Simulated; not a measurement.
# LaCu2Sn2 (P4/nmm): melt, quench and glass, part 4 of 4

What does a liquid and a glass of the formula of LaCu2Sn2 (P4/nmm) look like? Random packing, a short run at 2400 K, a quench and a relaxation.

DFT PBE, scalar-relativistic, plane waves, PAW. The steps go on from the part before.

## 16. The glass on a finer mesh

input.yaml

```yaml
crystal:
  lattice:
    - [7.8117044193, 0.0, 0.0]
    - [0.0, 7.8117044193, 0.0]
    - [0.0, 0.0, 7.8117044193]
  atoms:
    - { symbol: Cu, position: [0.7378212491, 0.0411175973, 0.8174121036] }
    - { symbol: Cu, position: [0.1672902283, 0.9970724611, 0.3921657438] }
    - { symbol: Cu, position: [0.3519979248, 0.8076675387, 0.199366874] }
    - { symbol: Cu, position: [0.6595976868, 0.2659193138, 0.0675962358] }
    - { symbol: Cu, position: [0.3597084808, 0.3626102159, 0.117895235] }
    - { symbol: Cu, position: [0.640426116, -0.0671092381, 0.1388011773] }
    - { symbol: Cu, position: [0.2316090988, 0.7883947317, 0.8990782727] }
    - { symbol: Cu, position: [0.5557322939, 0.2946237955, 0.7156434819] }
    - { symbol: La, position: [0.1739187646, 0.4514189802, 0.7451911195] }
    - { symbol: La, position: [0.4665913718, 0.832576879, 0.5746708555] }
    - { symbol: La, position: [0.8063371752, 0.1640737555, 0.431403505] }
    - { symbol: La, position: [0.7584691893, 0.5927996182, 0.3069363314] }
    - { symbol: Sn, position: [0.0086194732, 0.8762605327, 0.6721326901] }
    - { symbol: Sn, position: [0.1725503554, 0.5557046986, 0.3537327523] }
    - { symbol: Sn, position: [0.5275059121, 0.620481823, 0.9652049751] }
    - { symbol: Sn, position: [0.9846893561, 0.9267610816, 0.1023594776] }
    - { symbol: Sn, position: [0.3851100812, 0.2558474265, 0.4416695301] }
    - { symbol: Sn, position: [1.0025681558, 0.3155617185, 0.0790818714] }
    - { symbol: Sn, position: [0.3968556534, 0.0734512331, -0.0801553703] }
    - { symbol: Sn, position: [0.7763150253, 0.5482699571, 0.7011071959] }
basis:
  ecutwfc: 420
kpoints:
  mp_grid: { grid: [2, 2, 2] }
hamiltonian:
  xc: pbe
scf:
  occupations: { method: gaussian, width: 0.05 }
  n_extra_bands: 140
output:
  forces: true
  stress: true
  eigenvalues: true
  populations: true
  dos: { projected: true, de: 0.05 }
  bader: true
  write_density: true
  write_potential: true
  elf: true
  volumetric_format: npy
```

On the command line:

```console
$ dft run input.yaml --threads 8 --pin off --max-ram 14336MiB --backend cpu --events-out ev --progress --plain --runs-dir out
```

The program printed:

```text
Warning: RAYON_NUM_THREADS=8 ignored (pool sized by the plan → 8); use --threads N
La: projections on atomic orbitals take those of the free atom [Kr 4d10] 4f0 5s2 5p6 5d1 6s2, of charge +0.00 (hamiltonian.pseudopotentials.projection_atoms); the dataset's partial waves leave at most 1.9e-5 of an orbital's norm unspanned inside its sphere
scf.n_extra_bands = 140 over 154 filled bands (N_el = 308.0): the run solves 294 bands
Engine: dft, aarch64-unknown-linux-gnu
Pseudopotentials: kind: paw
Pseudopotential: Cu, paw, valence charge 19, recommended cutoff 420 eV (normal), Cu.paw
Pseudopotential: La, paw, valence charge 11, recommended cutoff 420 eV (normal), La.paw
Pseudopotential: Sn, paw, valence charge 14, recommended cutoff 420 eV (normal), Sn.paw
Functional definition: PBE
  parameter kappa = 0.804
  parameter beta = 0.06672455060314922
  exchange = pbe_x(kappa = kappa, mu = beta*pi^2/3)
  correlation = pbe_c(beta = beta)
Crystal: 20 atoms, lattice volume = 476.691 Å³
Basis set: ecut = 420 eV, 9315 PW (Γ), exchange–correlation on 108×108×108 points (8 copies of the dense FFT grid, shifted against one another)
Bands: 294, of which v1, the nominal top of the filled ones, is band 154 counted from 1 (153 counted from 0)
Symmetry: 1 space group operations
Space group: P1 (ITA 1), of the structure as read, at distance tolerance 7.8e-5 Å
k-points: 8
Non-local potential: Cu, projectors of the file, l = 0: 3, l = 1: 2, l = 2: 3, l = 3: 1
Non-local potential: La, projectors of the file, l = 0: 3, l = 1: 2, l = 2: 2, l = 3: 3
Non-local potential: Sn, projectors of the file, l = 0: 2, l = 1: 2, l = 2: 2, l = 3: 2
PAW form: soft (Blöchl's): semilocal exchange-correlation on the pseudo side does not see the compensation charge
PAW one-centre angular grid: Cu, 590 points (default); XC on 64 Gauss nodes
PAW one-centre angular grid: La, 590 points (default); XC on 64 Gauss nodes
PAW one-centre angular grid: Sn, 590 points (default); XC on 64 Gauss nodes
Initial density: superposition of atomic densities (neutral atoms: chi_scale 0, normalization atom), corrected by the library's trained network
Initial wavefunctions: pseudopotential atomic-orbital guess
Functional: x = pbe(κ = 0.804, μ = 0.2195149727645171), c = pbe(β = 0.06672455060314922)
SCF iter   1: F=—  HF=-126197.811334 eV  |F-HF|=—  |Δ(HF+E_count)|=         —  Δρ=3.58e-3  dr2=1.30e-1  ethr=1.77e-3  ⟨swp⟩=5.0  Hψ=8951  notcnv=0  defer=738
preconditioner: auto → Kerker (q_TF=auto, 2.537 Å⁻¹)  [metal: Δε(μ)=0.017 eV  Ē_g=18.422 eV  σ=0.050 eV  W_gap=0.18  n_scr=122 (ndim 8)  ℏωp=26.1 eV  f_vac=0.005  D(μ)=12.58/eV (n_scr^D=80)]
SCF iter   2: F=—  HF=-126197.800240 eV  |F-HF|=—  |Δ(HF+E_count)|=   1.11e-2  Δρ=2.04e-3  dr2=5.54e-2  ethr=4.22e-5  ⟨swp⟩=2.0  Hψ=3121  notcnv=0  defer=809
SCF iter   3: F=—  HF=-126197.794551 eV  |F-HF|=—  |Δ(HF+E_count)|=   5.69e-3  Δρ=1.16e-3  dr2=8.09e-3  ethr=1.80e-5  ⟨swp⟩=2.0  Hψ=1882  notcnv=0  defer=809
SCF iter   4: F=—  HF=-126197.793272 eV  |F-HF|=—  |Δ(HF+E_count)|=   1.28e-3  Δρ=3.52e-4  dr2=9.77e-4  ethr=2.63e-6  ⟨swp⟩=2.0  Hψ=2269  notcnv=0  defer=809
SCF iter   5: F=—  HF=-126197.793229 eV  |F-HF|=—  |Δ(HF+E_count)|=   4.37e-5  Δρ=9.19e-5  dr2=9.38e-5  ethr=3.17e-7  ⟨swp⟩=2.0  Hψ=2328  notcnv=0  defer=809
SCF iter   6: F=—  HF=-126197.793600 eV  |F-HF|=—  |Δ(HF+E_count)|=   3.72e-4  Δρ=4.97e-5  dr2=2.06e-5  ethr=3.04e-8  ⟨swp⟩=2.0  Hψ=2608  notcnv=0  defer=879
SCF iter   7: F=—  HF=-126197.793601 eV  |F-HF|=—  |Δ(HF+E_count)|=   9.99e-7  Δρ=4.90e-5  dr2=9.66e-6  ethr=6.69e-9  ⟨swp⟩=2.0  Hψ=2524  notcnv=0  defer=879
SCF iter   8: F=—  HF=-126197.793600 eV  |F-HF|=—  |Δ(HF+E_count)|=   1.46e-6  Δρ=1.81e-5  dr2=1.75e-6  ethr=3.14e-9  ⟨swp⟩=2.1  Hψ=2649  notcnv=0  defer=907
SCF iter   9: F=—  HF=-126197.793600 eV  |F-HF|=—  |Δ(HF+E_count)|=   1.31e-7  Δρ=4.69e-6  dr2=2.90e-7  ethr=5.69e-10  ⟨swp⟩=2.0  Hψ=2518  notcnv=0  defer=907
SCF iter  10: F=-126197.793600 eV  HF=-126197.793600 eV  |F-HF|=2.95e-8  |Δ(HF+E_count)|=   1.47e-9  Δρ=2.43e-6  dr2=4.72e-8  ethr=3.25e-11  ⟨swp⟩=19.0  Hψ=21432  notcnv=0
SCF 1 converged in 10 iterations: F = -126197.793600 eV  dr2 = 4.72e-8
SCF converged after 10 iterations
Free energy (F): -126197.793600 eV
Harris-Foulkes:  -126197.793600 eV  (|F-HF|=2.95e-8)
Internal energy: -126197.775725 eV  (E = F + TS)
E sigma→0 (E₀):  -126197.784662 eV
Entropy (-TS):   -0.017875 eV (-0.894 meV/atom)
Fermi energy:    11.434261 eV
--- Per-component energies (eV) ---
  E_band       = -4410.518245
  E_kinetic    = 4663.700350
  E_local      = -57542.883166  (includes V_loc(G=0)·N_el)
  E_nonlocal   = 3258.140520
  E_hartree    = 27119.972019
  E_xc         = -4326.151339
  E_vxc        = -2273.317106  (∫ρ·V_xc dr)
  E_paw        = -68084.525176  (= ΣΔE_a)
  E_vpaw       = -6756.111114  (= ΣTr[D̂ρ^β])
  E_aug_tail   = 0.002248  (compensation charges beyond the density's cutoff)
  E_ewald      = -31286.031180
  E_smearing   = -0.017875  (= −TS)
  E_closure    = 0.000000  (closes the sum)
  Σ components = -126197.793600   (vs F -126197.793600, Δ=0.00e0)
--- Forces (eV/Å), atoms counted from 1 ---
  atom   1  Cu     0.25794876     0.10220064     0.29319276
  atom   2  Cu    -0.13110846     0.01454035    -0.28436626
  atom   3  Cu    -0.04167054     0.09580897    -0.06747396
  atom   4  Cu    -0.19341415    -0.09394138    -0.12267080
  atom   5  Cu     0.13819425     0.02236219    -0.11276845
  atom   6  Cu    -0.01590813     0.03412814    -0.04998712
  atom   7  Cu    -0.01977240     0.04342384     0.02935757
  atom   8  Cu     0.15336849    -0.19079288     0.39909589
  atom   9  La     0.05800874    -0.24770209     0.51753600
  atom  10  La    -0.05788104     0.20740890     0.37698181
  atom  11  La     0.21837639    -0.18610298     0.00098018
  atom  12  La    -0.23237562     0.25629419    -0.64256662
  atom  13  Sn    -0.31747014     0.01206683    -0.08940990
  atom  14  Sn     0.08612714     0.25575180    -0.56135871
  atom  15  Sn    -0.17163508    -0.19015740    -0.08132135
  atom  16  Sn     0.08182447    -0.10966331    -0.07969855
  atom  17  Sn     0.11789857    -0.44448316    -0.65000101
  atom  18  Sn    -0.12700498    -0.28072055     0.28091628
  atom  19  Sn     0.30011478     0.68409908     0.64123058
  atom  20  Sn    -0.10356181     0.01555246     0.20230708
  max |Σ_I F_I| component: 7.37e-5 eV/Å
--- Stress (GPa, compression-positive) ---
       -0.291077       0.111528      -0.595479
        0.111528      -1.101277      -0.651021
       -0.595479      -0.651021       1.869709
  P = ⅓ Tr σ = 0.1591 GPa (1.591 kbar)
--- Band table (eV; the first three rows and the last of 8) ---
  k-point 0: bands = ["-101.5438", "-101.3685", "-101.2147", "-101.1762", "-101.1198", "-101.1078", "-100.9627", "-100.9556", "-58.9673", "-58.9100", "-58.8720", "-58.8004", "-58.7344", "-58.6984", "-58.6450", "-58.6125", "-58.5845", "-58.5491", "-58.5464", "-58.5456", "-58.5275", "-58.5114", "-58.4844", "-58.4668", "-58.4537", "-58.4420", "-58.3878", "-58.3826", "-58.3550", "-58.3224", "-58.2937", "-58.2806", "-21.4805", "-21.4325", "-21.3540", "-21.2667", "-9.8604", "-9.8332", "-9.8041", "-9.7963", "-9.7781", "-9.7754", "-9.7721", "-9.7635", "-9.7607", "-9.7560", "-9.7523", "-9.7451", "-9.7377", "-9.7313", "-9.7264", "-9.7164", "-9.7110", "-9.7046", "-9.7021", "-9.6809", "-9.6665", "-9.6582", "-9.6493", "-9.6468", "-9.6449", "-9.6358", "-9.6177", "-9.6094", "-9.5999", "-9.5958", "-9.5881", "-9.5766", "-9.5689", "-9.5600", "-9.5591", "-9.5571", "-9.5349", "-9.5251", "-9.5217", "-9.4707", "-5.5958", "-5.4393", "-5.3426", "-5.2404", "-5.2033", "-5.1438", "-5.1178", "-5.0921", "-5.0227", "-4.9999", "-4.9633", "-4.8358", "1.8943", "3.2452", "3.5164", "3.7264", "4.1129", "4.5232", "4.8231", "5.4637", "6.4813", "6.9300", "7.1438", "7.4069", "7.6835", "7.8084", "7.8236", "7.9247", "7.9545", "7.9707", "8.0102", "8.0992", "8.1656", "8.1791", "8.2085", "8.2315", "8.2720", "8.2770", "8.3123", "8.3519", "8.3618", "8.4322", "8.4470", "8.4641", "8.5062", "8.5370", "8.5805", "8.6022", "8.6355", "8.6953", "8.7313", "8.7930", "8.8089", "8.8479", "8.9143", "8.9521", "8.9576", "8.9912", "9.0694", "9.1131", "9.1210", "9.1490", "9.1745", "9.3031", "9.3299", "9.3875", "9.5532", "9.6330", "9.7796", "9.8960", "10.0692", "10.1156", "10.3595", "10.6001", "10.7552", "10.8686", "11.0380", "11.2473", "12.0599", "12.1224", "12.1795", "12.3939", "12.5410", "12.6631", "12.6838", "12.8210", "12.8703", "12.8933", "12.9373", "13.0269", "13.0461", "13.0789", "13.0870", "13.1101", "13.1433", "13.1764", "13.1999", "13.2231", "13.2489", "13.2671", "13.2961", "13.3043", "13.3440", "13.3661", "13.3929", "13.3974", "13.4218", "13.4341", "13.4543", "13.4810", "13.4877", "13.5224", "13.5867", "13.6314", "13.6568", "13.7179", "14.0033", "14.0575", "14.0826", "14.2563", "14.3535", "14.5209", "14.5821", "14.7210", "14.8654", "14.8892", "15.2419", "15.3656", "15.4219", "15.5618", "15.7233", "15.7932", "15.9819", "16.1858", "16.2970", "16.4813", "16.6135", "16.9942", "17.1391", "17.2109", "17.2845", "17.4174", "17.5455", "17.8273", "18.0382", "18.2659", "18.3497", "18.7336", "18.7962", "18.8787", "18.9627", "19.2796", "19.4717", "19.6015", "19.7382", "19.8769", "20.0406", "20.3723", "20.5810", "20.6954", "20.7887", "21.0497", "21.1333", "21.3346", "21.4426", "21.5445", "21.7159", "21.8331", "21.9851", "22.1316", "22.3771", "22.5229", "22.7739", "22.8979", "23.0431", "23.1594", "23.2960", "23.3798", "23.6553", "23.7588", "23.8965", "24.1268", "24.2473", "24.3950", "24.5539", "24.6448", "24.8400", "24.9606", "25.0810", "25.1407", "25.1914", "25.5380", "25.6259", "25.7447", "25.8769", "25.9766", "26.0504", "26.2235", "26.2916", "26.3131", "26.3942", "26.5591", "26.6408", "26.7283", "26.8180", "26.9640", "26.9921", "27.2127", "27.4296", "27.5700", "27.6660", "27.7562", "27.8244", "27.8565", "27.9429", "28.0330", "28.1442", "28.1804"]
[... 3 lines left out ...]
--- Löwdin populations: 20 sites ---
  site symbol       q [e]
     0     Cu     18.6213
     1     Cu     18.5586
     2     Cu     18.5993
     3     Cu     18.5889
     4     Cu     18.4820
     5     Cu     18.5800
     6     Cu     18.4781
     7     Cu     18.4976
     8     La     10.9748
     9     La     10.9533
    10     La     10.9869
    11     La     10.9876
    12     Sn     14.3039
    13     Sn     14.1648
    14     Sn     14.4675
    15     Sn     14.3737
    16     Sn     14.3985
    17     Sn     14.1557
    18     Sn     14.5013
    19     Sn     14.1681
  spilling = 0.003760 (of n_electrons = 308.000000)
--- Bader charges: 20 sites ---
  site symbol  charge [e]  shift [e]
     0     Cu     -0.3114     0.0001
     1     Cu     -0.3860     0.0005
     2     Cu     -0.2876     0.0003
     3     Cu     -0.2735     0.0001
     4     Cu     -0.2763     0.0004
     5     Cu     -0.4354     0.0001
     6     Cu     -0.4773     0.0015
     7     Cu     -0.3771     0.0013
     8     La      1.2367     0.0000
     9     La      1.2299     0.0000
    10     La      1.2153     0.0000
    11     La      1.1427     0.0000
    12     Sn     -0.1704     0.0010
    13     Sn     -0.3321     0.0001
    14     Sn     -0.2319     0.0004
    15     Sn     -0.0587     0.0003
    16     Sn     -0.3192     0.0011
    17     Sn     -0.3318     0.0001
    18     Sn      0.0592     0.0009
    19     Sn     -0.6150     0.0003
  estimated error of the sums over rays = 8.3e-4 e
```

It took 38 s on 8 threads of Arm Neoverse V2, shared host; peak memory 4.2 GiB.

This gives: volume 23.835 Å³/atom, pressure 0.16 GPa, a metal on this mesh.

Counts of states by energy window, in eV from the Fermi level:

```tsv
from	to	total	Cu 3d	La 4f	Sn 5p	La 5d	Sn 5s
-7	-6	5.32	0.35	0.02	0.70	0.45	3.17
-6	-5	0.92	0.10	0.00	0.24	0.07	0.33
-5	-4	5.62	1.50	0.01	1.99	0.33	0.39
-4	-3	35.18	27.72	0.07	4.20	1.13	0.35
-3	-2	47.36	40.88	0.12	3.15	1.35	0.51
-2	-1	14.38	5.47	0.14	4.90	1.87	0.59
-1	0	12.57	1.55	0.38	5.24	3.41	0.47
0	1	11.45	0.62	1.12	3.21	4.44	0.49
1	2	42.59	0.53	31.06	2.86	5.30	0.52
2	3	32.42	0.28	21.26	2.69	5.29	0.69
3	4	13.45	0.20	0.94	3.28	5.22	0.68
4	5	12.06	0.13	0.34	3.35	3.94	0.49
5	6	11.90	0.09	0.18	3.02	2.54	0.29
```

The projection uses the shells of the potentials' files: it has no valence p orbitals on Cu, so such weight is missing from the shares.

Density in a lattice plane of the grid's cell (edges 7.81 and 7.81 Å, at 0.167 of the third edge), which holds Cu and La and Sn.

Ten even steps from '0' (0.03 e/Å³) to '9' (62.04 e/Å³):
```
000000000000000000000000
000000000000000000010000
000000000000000000000000
000000000000000000000000
000000000000000000000000
000000000000000000000000
000000000000000000000000
000000000000000000000000
000000000000000000000000
000000000000000000000000
100000000000000000000000
930000000000011000000004
310000000000121000000001
000000000000010000000000
000000000000000000000000
000000000000000000000000
000000000000000000000000
000000000000000000000000
000000000000000000000000
000000000000000000000000
```
Columns run along the first of these edges and rows up along the second, over one cell in 24 and 20 even steps from the bottom left corner. Atoms in the plane (fractional): Cu at (1.00, 0.39), La at (0.45, 0.75), Sn at (0.56, 0.35).

ELF in the same plane.

Ten even steps from '0' (0.00) to '9' (0.91):
```
211122444321001222222122
211111211244311222342222
211110014899973222222222
211100038965896222222232
211000059810387224444443
211000048953796124554433
321100026889983114554443
332222111355531122444444
222333321112234432233443
211234443344444443222222
432234433443333333212123
962123323333100233221127
642122212332000133322124
221111112223100233322212
111111122333333333322322
221111223344333332222333
321112333443332222223333
221123334443211111233433
211123444443210112223443
211123455542101121111233
```
Columns run along the first of these edges and rows up along the second, over one cell in 24 and 20 even steps from the bottom left corner. Atoms in the plane (fractional): Cu at (1.00, 0.39), La at (0.45, 0.75), Sn at (0.56, 0.35).

Both are smooth fields of the valence electrons: close to the nuclei they are not physical.

The highest ELF values outside the cores: 0.69 beside Sn, off the lines to its neighbours, 1.5 Å from Sn; 0.56 between the atoms, 1.5 Å from Sn; 0.55 on the Sn–Sn line, 1.6 Å from Sn.

## 17. What came out

The summary covers parts 1 to 4.

```
                                quantity                                     value
                          liquid: length                         240 steps of 3 fs
liquid: temperature, first and last step                           2280 and 2045 K
        liquid: temperature, second half          mean 2216 K, from 1386 to 3026 K
   liquid: potential energy, second half  +199 meV/atom from this run's first step
                          quench: length                         240 steps of 3 fs
quench: temperature, first and last step                            2280 and 286 K
        quench: temperature, second half            mean 844 K, from 286 to 1745 K
   quench: potential energy, second half   -98 meV/atom from this run's first step
                      glass over crystal                             +348 meV/atom
            volume of glass over crystal                                     1.088
      gap on the mesh, glass and crystal                none (metal), none (metal)
```

**Reading.** Liquid: Against a set 2400 K the second half averages 2216 K with a spread of 373 K (in equilibrium 20 atoms would scatter by about 438 K, over a far longer run). Over the second half Cu atoms stand 0.9 Å (root mean square) from where they began, and the farthest move is 1.9 Å. No element travels much more than 1 Å, so the liquid hasn't yet diffused. Quench: The set-point goes from 2400 to 300 K in 720 fs, and the last tenth of the run averages 466 K. Such a rate, of order 10^15 K/s, is far beyond any furnace or quench, and the atoms lag the set-point. Over the second half Cu atoms stand 0.9 Å (root mean square) from where they began, and the farthest move is 1.2 Å. The glass lies 348 meV/atom above the crystal at +8.8 % in volume. It was relaxed at the zone centre and read on a 2×2×2 mesh, where it is no exact minimum (largest force component 0.68 eV/Å), and it is one small sample. The runs last under a picosecond at the zone centre alone, so the structures keep a memory of the random packing. Spin–orbit coupling is left out.
